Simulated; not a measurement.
# TlCuS2: from a guess to a relaxed structure, part 2 of 3

The task: take a trial cell of TlCuS2 to zero force and stress.

DFT PBE, scalar-relativistic, plane waves, PAW.

## Step 4: Coarse relaxation, continued

The end of the coarse run is made exact in the group found at a tolerance of 0.06 Å and reduced to its primitive cell. The moments had died out, so spin is switched off.

The input, input.yaml:

```yaml
crystal:
  lattice:
    - [3.6853902857, 0.0, 0.0]
    - [0.0, 3.6853902857, 0.0]
    - [0.0, 0.0, 7.1359905203]
  atoms:
    - { symbol: Tl, position: [0.0, 0.0, 0.5] }
    - { symbol: Cu, position: [0.0, 0.0, 0.0] }
    - { symbol: S, position: [0.0, 0.5, 0.8185702725] }
    - { symbol: S, position: [0.5, 0.0, 0.1814297275] }
basis:
  ecutwfc: 420
kpoints:
  mp_grid: { grid: [6, 6, 4] }
hamiltonian:
  xc: pbe
scf:
  occupations: { method: gaussian, width: 0.1 }
  lower_state_search: "off"
output:
  forces: true
  stress: true
  eigenvalues: true
relax:
  adjacent_minimum: "off"
  f_tol: 0.04
  max_steps: 70
  cell: { stress_tol: 0.4 }
```

Launch:

```console
dft run input.yaml --threads 1 --pin off --max-ram 2560MiB --backend cpu --events-out ev --progress --plain --runs-dir out
```

Output:

```text
Warning: RAYON_NUM_THREADS=1 ignored (pool sized by the plan → 1); use --threads N
Engine: dft, aarch64-unknown-linux-gnu
Pseudopotentials: kind: paw
Pseudopotential: Tl, paw, valence charge 13, recommended cutoff 420 eV (normal), Tl.paw
Pseudopotential: Cu, paw, valence charge 19, recommended cutoff 420 eV (normal), Cu.paw
Pseudopotential: S, paw, valence charge 6, recommended cutoff 420 eV (normal), S.paw
Functional definition: PBE
  parameter kappa = 0.804
  parameter beta = 0.06672455060314922
  exchange = pbe_x(kappa = kappa, mu = beta*pi^2/3)
  correlation = pbe_c(beta = beta)
Crystal: 4 atoms, lattice volume = 96.922 Å³
Basis set: ecut = 420 eV, 1871 PW (Γ), exchange–correlation on 50×50×96 points (8 copies of the dense FFT grid, shifted against one another)
Bands: 27, of which v1, the nominal top of the filled ones, is band 22 counted from 1 (21 counted from 0)
Symmetry: 8 space group operations
Space group: P-4m2 (ITA 115), of the structure as read, at distance tolerance 4.6e-5 Å
k-points: 30 of 144 (time reversal used)
Non-local potential: Tl, projectors of the file, l = 0: 2, l = 1: 2, l = 2: 2, l = 3: 1
Non-local potential: Cu, projectors of the file, l = 0: 3, l = 1: 2, l = 2: 3, l = 3: 1
Non-local potential: S, projectors of the file, l = 0: 2, l = 1: 2, l = 2: 2
PAW form: soft (Blöchl's): semilocal exchange-correlation on the pseudo side does not see the compensation charge
PAW one-centre angular grid: Tl, 590 points (default); XC on 64 Gauss nodes
PAW one-centre angular grid: Cu, 590 points (default); XC on 64 Gauss nodes
PAW one-centre angular grid: S, 110 points (default); XC on 64 Gauss nodes
Initial density: superposition of atomic densities (neutral atoms: chi_scale 0, normalization atom), corrected by the library's trained network
Initial wavefunctions: pseudopotential atomic-orbital guess
Functional: x = pbe(κ = 0.804, μ = 0.2195149727645171), c = pbe(β = 0.06672455060314922)
SCF iter   1: F=—  HF=-19873.391950 eV  |F-HF|=—  |Δ(HF+E_count)|=         —  Δρ=5.42e-3  dr2=2.70e-2  ethr=1.77e-3  ⟨swp⟩=5.4  Hψ=3462  notcnv=0
preconditioner: auto → LDOS  [metal: Δε(μ)=0.029 eV  Ē_g=9.972 eV  σ=0.100 eV  W_gap=0.16  n_scr=16 (ndim 8)  ℏωp=22.6 eV  f_vac=0.057  D(μ)=2.26/eV (n_scr^D=16)  β→1.0]
SCF iter   2: F=—  HF=-19873.390703 eV  |F-HF|=—  |Δ(HF+E_count)|=   1.25e-3  Δρ=1.93e-3  dr2=2.82e-3  ethr=6.13e-5  ⟨swp⟩=2.2  Hψ=1507  notcnv=0  defer=4
SCF iter   3: F=—  HF=-19873.391378 eV  |F-HF|=—  |Δ(HF+E_count)|=   6.75e-4  Δρ=3.30e-3  dr2=7.21e-3  ethr=6.42e-6  ⟨swp⟩=2.0  Hψ=1477  notcnv=0  defer=4  recentre
SCF iter   4: F=—  HF=-19873.390226 eV  |F-HF|=—  |Δ(HF+E_count)|=   1.15e-3  Δρ=3.47e-4  dr2=1.58e-4  ethr=6.42e-6  ⟨swp⟩=2.0  Hψ=1090  notcnv=0  defer=4
SCF iter   5: F=—  HF=-19873.390260 eV  |F-HF|=—  |Δ(HF+E_count)|=   3.39e-5  Δρ=2.38e-4  dr2=4.67e-5  ethr=3.60e-7  ⟨swp⟩=2.7  Hψ=1373  notcnv=0  defer=5
SCF iter   6: F=—  HF=-19873.390260 eV  |F-HF|=—  |Δ(HF+E_count)|=   3.55e-8  Δρ=2.24e-5  dr2=7.69e-7  ethr=1.06e-7  ⟨swp⟩=2.0  Hψ=982  notcnv=0  defer=5
SCF iter   7: F=-19873.390260 eV  HF=-19873.390260 eV  |F-HF|=3.45e-8  |Δ(HF+E_count)|=   9.20e-8  Δρ=6.80e-6  dr2=2.32e-8  ethr=2.27e-10  ⟨swp⟩=7.1  Hψ=3643  notcnv=0
SCF 1 converged in 7 iterations: F = -19873.390260 eV  dr2 = 2.32e-8
relax step   1: F+E_penalty+E_count = -19873.39026024 eV  Δ(F+E_penalty+E_count) = +0.000e0 eV  max|allowed force component| = 5.093e-2 eV/Å  Δτ_max = 0.0000 Å  P = -0.118 GPa  Ω = 96.922 Å³  (7 SCF iters, dr2 threshold 1.00e-7 eV, accepted)
Crystal: 4 atoms, lattice volume = 96.730 Å³
Basis set: ecut = 420 eV, 1863 PW (Γ), exchange–correlation on 50×50×96 points (8 copies of the dense FFT grid, shifted against one another)
Initial density: handed on by an earlier stage of this run
Initial wavefunctions: those handed on with the density
iter 1 solved again at ethr=3.15e-6 eV; its pass at ethr=3.10e-3 eV (dr2=1.39e-3 eV) is discarded
SCF iter   1: F=—  HF=-19873.397295 eV  |F-HF|=—  |Δ(HF+E_count)|=         —  Δρ=1.32e-3  dr2=1.34e-3  ethr=3.15e-6  ⟨swp⟩=2.6  Hψ=4557  notcnv=0
preconditioner: auto → LDOS  [insulator: Δε(μ)=0.121 eV  Ē_g=9.994 eV  σ=0.100 eV  W_gap=0.54  n_scr=16 (ndim 8)  ℏωp=22.7 eV  f_vac=0.055  D(μ)=1.70/eV (n_scr^D=8)  ε∞_Penn≈6.1  β→1.0]
SCF iter   2: F=—  HF=-19873.397190 eV  |F-HF|=—  |Δ(HF+E_count)|=   1.05e-4  Δρ=5.53e-4  dr2=1.57e-4  ethr=3.04e-6  ⟨swp⟩=2.0  Hψ=1132  notcnv=0
SCF iter   3: F=—  HF=-19873.397209 eV  |F-HF|=—  |Δ(HF+E_count)|=   1.88e-5  Δρ=8.02e-4  dr2=4.11e-4  ethr=3.56e-7  ⟨swp⟩=2.0  Hψ=1472  notcnv=0
SCF iter   4: F=—  HF=-19873.397147 eV  |F-HF|=—  |Δ(HF+E_count)|=   6.17e-5  Δρ=2.06e-4  dr2=3.18e-5  ethr=3.56e-7  ⟨swp⟩=2.0  Hψ=1081  notcnv=0
SCF iter   5: F=—  HF=-19873.397144 eV  |F-HF|=—  |Δ(HF+E_count)|=   3.28e-6  Δρ=3.31e-5  dr2=8.91e-7  ethr=7.24e-8  ⟨swp⟩=2.1  Hψ=976  notcnv=0
SCF iter   6: F=-19873.397144 eV  HF=-19873.397144 eV  |F-HF|=5.33e-9  |Δ(HF+E_count)|=   2.81e-8  Δρ=5.75e-6  dr2=2.13e-8  ethr=9.09e-10  ⟨swp⟩=5.0  Hψ=3380  notcnv=0
SCF 2 converged in 6 iterations: F = -19873.397144 eV  dr2 = 2.13e-8
relax step   2: F+E_penalty+E_count = -19873.39714380 eV  Δ(F+E_penalty+E_count) = -6.884e-3 eV  max|allowed force component| = 2.495e-2 eV/Å  Δτ_max = 0.0052 Å  P = +0.016 GPa  Ω = 96.730 Å³  energy of the carried Pulay correction = +3.711e-5 eV  (6 SCF iters, dr2 threshold 4.00e-7 eV, accepted)
Crystal: 4 atoms, lattice volume = 97.278 Å³
iter 1 solved again at ethr=1.63e-5 eV; its pass at ethr=3.10e-3 eV (dr2=7.18e-3 eV) is discarded
SCF iter   1: F=—  HF=-19873.400642 eV  |F-HF|=—  |Δ(HF+E_count)|=         —  Δρ=2.94e-3  dr2=7.15e-3  ethr=1.63e-5  ⟨swp⟩=2.1  Hψ=4754  notcnv=0
preconditioner: auto → LDOS  [insulator: Δε(μ)=0.224 eV  Ē_g=9.993 eV  σ=0.100 eV  W_gap=0.77  n_scr=20 (ndim 8)  ℏωp=22.6 eV  f_vac=0.064  D(μ)=1.64/eV (n_scr^D=6)  ε∞_Penn≈6.1  β→1.0]
SCF iter   2: F=—  HF=-19873.400263 eV  |F-HF|=—  |Δ(HF+E_count)|=   3.78e-4  Δρ=2.03e-3  dr2=2.19e-3  ethr=1.62e-5  ⟨swp⟩=2.0  Hψ=1094  notcnv=0
SCF iter   3: F=—  HF=-19873.400034 eV  |F-HF|=—  |Δ(HF+E_count)|=   2.30e-4  Δρ=1.42e-3  dr2=1.31e-3  ethr=4.99e-6  ⟨swp⟩=2.0  Hψ=1479  notcnv=0
SCF iter   4: F=—  HF=-19873.399867 eV  |F-HF|=—  |Δ(HF+E_count)|=   1.66e-4  Δρ=6.48e-4  dr2=2.74e-4  ethr=2.98e-6  ⟨swp⟩=1.0  Hψ=811  notcnv=0
SCF iter   5: F=—  HF=-19873.399818 eV  |F-HF|=—  |Δ(HF+E_count)|=   4.91e-5  Δρ=1.23e-4  dr2=9.35e-6  ethr=6.22e-7  ⟨swp⟩=2.1  Hψ=949  notcnv=0
SCF iter   6: F=-19873.399818 eV  HF=-19873.399818 eV  |F-HF|=2.59e-8  |Δ(HF+E_count)|=   4.24e-7  Δρ=1.88e-5  dr2=1.94e-7  ethr=9.09e-10  ⟨swp⟩=4.2  Hψ=3704  notcnv=0
SCF 3 converged in 6 iterations: F = -19873.399818 eV  dr2 = 1.94e-7
relax step   3: F+E_penalty+E_count = -19873.39981790 eV  Δ(F+E_penalty+E_count) = -2.674e-3 eV  max|allowed force component| = 4.459e-3 eV/Å  Δτ_max = 0.0026 Å  P = +0.036 GPa  Ω = 97.278 Å³  energy of the carried Pulay correction = -6.868e-5 eV  (6 SCF iters, dr2 threshold 4.00e-7 eV, accepted)
Basis set: ecut = 420 eV, 1863 PW (Γ), exchange–correlation on 54×54×96 points (8 copies of the dense FFT grid, shifted against one another)
Initial wavefunctions: pseudopotential atomic-orbital guess (no wavefunctions were taken with the density)
iter 1 solved again at ethr=2.41e-7 eV; its pass at ethr=3.10e-3 eV (dr2=1.06e-4 eV) is discarded
SCF iter   1: F=—  HF=-19873.398748 eV  |F-HF|=—  |Δ(HF+E_count)|=         —  Δρ=2.34e-4  dr2=1.55e-6  ethr=2.41e-7  ⟨swp⟩=3.0  Hψ=5519  notcnv=0
preconditioner: auto → LDOS  [insulator: Δε(μ)=0.224 eV  Ē_g=9.985 eV  σ=0.100 eV  W_gap=0.79  n_scr=20 (ndim 8)  ℏωp=22.6 eV  f_vac=0.065  D(μ)=1.67/eV (n_scr^D=6)  ε∞_Penn≈6.1  β→1.0]
SCF iter   2: F=—  HF=-19873.399907 eV  |F-HF|=—  |Δ(HF+E_count)|=   1.16e-3  Δρ=4.27e-5  dr2=1.49e-6  ethr=3.52e-9  ⟨swp⟩=2.0  Hψ=1337  notcnv=0
SCF iter   3: F=—  HF=-19873.399907 eV  |F-HF|=—  |Δ(HF+E_count)|=   8.94e-8  Δρ=2.64e-5  dr2=3.46e-7  ethr=3.39e-9  ⟨swp⟩=2.0  Hψ=1087  notcnv=0
SCF iter   4: F=—  HF=-19873.399907 eV  |F-HF|=—  |Δ(HF+E_count)|=   7.44e-8  Δρ=4.05e-6  dr2=1.29e-8  ethr=7.86e-10  ⟨swp⟩=2.0  Hψ=1433  notcnv=0
SCF iter   5: F=—  HF=-19873.399907 eV  |F-HF|=—  |Δ(HF+E_count)|=   6.62e-9  Δρ=2.36e-6  dr2=3.77e-9  ethr=2.94e-11  ⟨swp⟩=2.0  Hψ=1094  notcnv=0
SCF iter   6: F=-19873.399907 eV  HF=-19873.399907 eV  |F-HF|=8.37e-11  |Δ(HF+E_count)|=   5.13e-9  Δρ=4.04e-7  dr2=8.86e-11  ethr=5.82e-12  ⟨swp⟩=4.1  Hψ=2537  notcnv=0
SCF 4 converged in 6 iterations: F = -19873.399907 eV  dr2 = 8.86e-11
relax step   4: F+E_penalty+E_count = -19873.39990735 eV  Δ(F+E_penalty+E_count) = -8.944e-5 eV  max|allowed force component| = 4.427e-3 eV/Å  Δτ_max = 0.0000 Å  P = +0.035 GPa  Ω = 97.278 Å³  stress off target by 2.82e-1 GPa  SCF on the basis re-selected at this cell (its energy is not comparable with the rows above)  (6 SCF iters)
basis re-selected at this cell: Δ(F+E_penalty+E_count) = -8.944e-5 eV, ΔP = -0.000 GPa vs the last step (what re-selecting the basis moved, of the pressure what is left beyond the Pulay correction that the steps carried, after the strain that the cell walked since its last selection, with what the two solves' SCF thresholds leave and, on support functions, any second-order correction that the steps lacked; it is no measure of the basis error at this ecutwfc). The dense FFT grid was sized anew with the basis: this SCF ran on 27×27×48 points, the steps before it on 25×25×48, so part of this shift can come from that change (see relax.cell in the input reference). This SCF's stress stands 2.82e-1 GPa from its target on what of the cell is left free (relax.cell.stress_tol is 4.00e-1 GPa) and its largest allowed force component is 4.43e-3 eV/Å (relax.f_tol is 4.00e-2 eV/Å): within both
SCF converged after 6 iterations
Free energy (F): -19873.399907 eV
Harris-Foulkes:  -19873.399907 eV  (|F-HF|=8.37e-11)
Internal energy: -19873.391563 eV  (E = F + TS)
E sigma→0 (E₀):  -19873.395735 eV
Entropy (-TS):   -0.008345 eV (-2.086 meV/atom)
Fermi energy:    6.209011 eV
--- Per-component energies (eV) ---
  E_band       = -590.255075
  E_kinetic    = 842.025233
  E_local      = -7740.249257  (includes V_loc(G=0)·N_el)
  E_nonlocal   = 763.269889
  E_hartree    = 3351.950662
  E_xc         = -512.004015
  E_vxc        = -429.061089  (∫ρ·V_xc dr)
  E_paw        = -13025.348946  (= ΣΔE_a)
  E_vpaw       = -730.142388  (= ΣTr[D̂ρ^β])
  E_aug_tail   = 0.000303  (compensation charges beyond the density's cutoff)
  E_ewald      = -3553.035432
  E_smearing   = -0.008345  (= −TS)
  E_closure    = -0.000000  (closes the sum)
  Σ components = -19873.399907   (vs F -19873.399907, Δ=0.00e0)
--- Forces (eV/Å), atoms counted from 1 ---
  atom   1  Tl    -0.00000000     0.00000000    -0.00000000
  atom   2  Cu    -0.00000000    -0.00000000    -0.00000000
  atom   3  S      0.00000000     0.00000000    -0.00442657
  atom   4  S      0.00000000    -0.00000000     0.00442657
  max |Σ_I F_I| component: 2.08e-17 eV/Å
--- Stress (GPa, compression-positive) ---
       -0.087800       0.000000      -0.000000
        0.000000      -0.087800      -0.000000
       -0.000000      -0.000000       0.282089
  P = ⅓ Tr σ = 0.0355 GPa (0.355 kbar)
--- Band table (eV; the first three rows and the last of 30) ---
  k-point 0: bands = ["-106.3720", "-63.7550", "-63.7307", "-63.7307", "-6.8576", "-5.9637", "-4.7182", "-4.6011", "-4.5635", "-4.5635", "-4.5179", "-0.5057", "2.2878", "2.3195", "2.3195", "3.3832", "3.6695", "4.7467", "4.7467", "4.9373", "5.9055", "6.7331", "6.7331", "9.8500", "11.8744", "11.8744", "11.9630"]
  k-point 1: bands = ["-106.3720", "-63.7550", "-63.7307", "-63.7307", "-6.7920", "-6.0462", "-4.7594", "-4.5896", "-4.5635", "-4.5635", "-4.5179", "-0.3058", "2.1372", "2.3078", "2.3078", "3.4001", "3.6695", "4.4132", "4.8298", "4.8298", "6.5981", "6.5981", "6.7125", "9.6457", "11.2776", "12.1406", "12.1406"]
  k-point 2: bands = ["-106.3720", "-63.7550", "-63.7307", "-63.7307", "-6.7071", "-6.1493", "-4.7926", "-4.5828", "-4.5634", "-4.5634", "-4.5179", "-0.0754", "1.9445", "2.2963", "2.2963", "3.4245", "3.6694", "4.1115", "4.9237", "4.9237", "6.4555", "6.4555", "7.4889", "9.1383", "10.9135", "12.4569", "12.4569"]
  k-point 29: bands = ["-106.3720", "-63.7549", "-63.7310", "-63.7310", "-5.8817", "-5.8817", "-4.7045", "-4.5497", "-4.4406", "-4.3371", "-4.3371", "0.9489", "0.9547", "2.3912", "3.2352", "3.2352", "3.2534", "3.7341", "3.9717", "3.9717", "4.7420", "5.1234", "6.0358", "9.1902", "9.1902", "10.2130", "11.9649"]
--- Relaxed structure (3 steps of the walk, 3 accepted, 1 SCFs on fresh bases) ---
  F+E_penalty+E_count = -19873.39990735 eV   max|allowed force component| = 4.427e-3 eV/Å   (the final SCF, on the basis selected at the relaxed cell)
  cell:  # Å, volume = 97.2782 Å³
    - [3.753650646731447, -3.244911484265004e-33, 9.007616866261224e-18]
    - [-3.244911484265004e-33, 3.753650646731447, 7.185161143729654e-33]
    - [1.7441373527668455e-17, 1.3912567688538288e-32, 6.904114719631178]
  atoms:
    - { symbol: Tl, position: [-3.851859888774472e-34, -6.1142453315634886e-33, 0.5] }
    - { symbol: Cu, position: [2.3385681930552658e-33, 3.083251919335434e-33, 8.096689333772836e-35] }
    - { symbol: S, position: [1.95347784887742e-20, 0.5, 0.8182067866786437] }
    - { symbol: S, position: [0.5, 5.748435781811827e-34, 0.1817932133213564] }
```

Run time: 57 s. Hardware: 1 thread of Arm Neoverse N1, shared host; peak memory 0.37 GiB.

Step by step:

| step | energy from step 1 (eV/cell) | largest force component (eV/Å) | pressure (GPa) | volume (Å³) |
| --- | --- | --- | --- | --- |
| 1 | 0.0000 | 0.0509 | -0.12 | 96.92 |
| 2 | -0.0069 | 0.0249 | 0.02 | 96.73 |
| 3 | -0.0096 | 0.0045 | 0.04 | 97.28 |
| 4 | -0.0096 | 0.0044 | 0.04 | 97.28 |

Step 1 is the start. Step 4 repeats the geometry before it on a plane-wave basis chosen anew for that cell, so its energy need not be comparable with the rows above.

|  | before | after | change |
| --- | --- | --- | --- |
| a (Å) | 3.685 | 3.754 | +1.9 % |
| b (Å) | 3.685 | 3.754 | +1.9 % |
| c (Å) | 7.136 | 6.904 | -3.2 % |
| volume (Å³/atom) | 24.23 | 24.32 | +0.4 % |
| shortest distance (Å) | 2.252 | 2.258 | +0.3 % |
| space group (0.01 Å) | P-4m2 | P-4m2 | same |

Forces and stress were held to the start's 8 operations: a distortion of lower symmetry was not tested.

(Continued in part 3 of 3.)
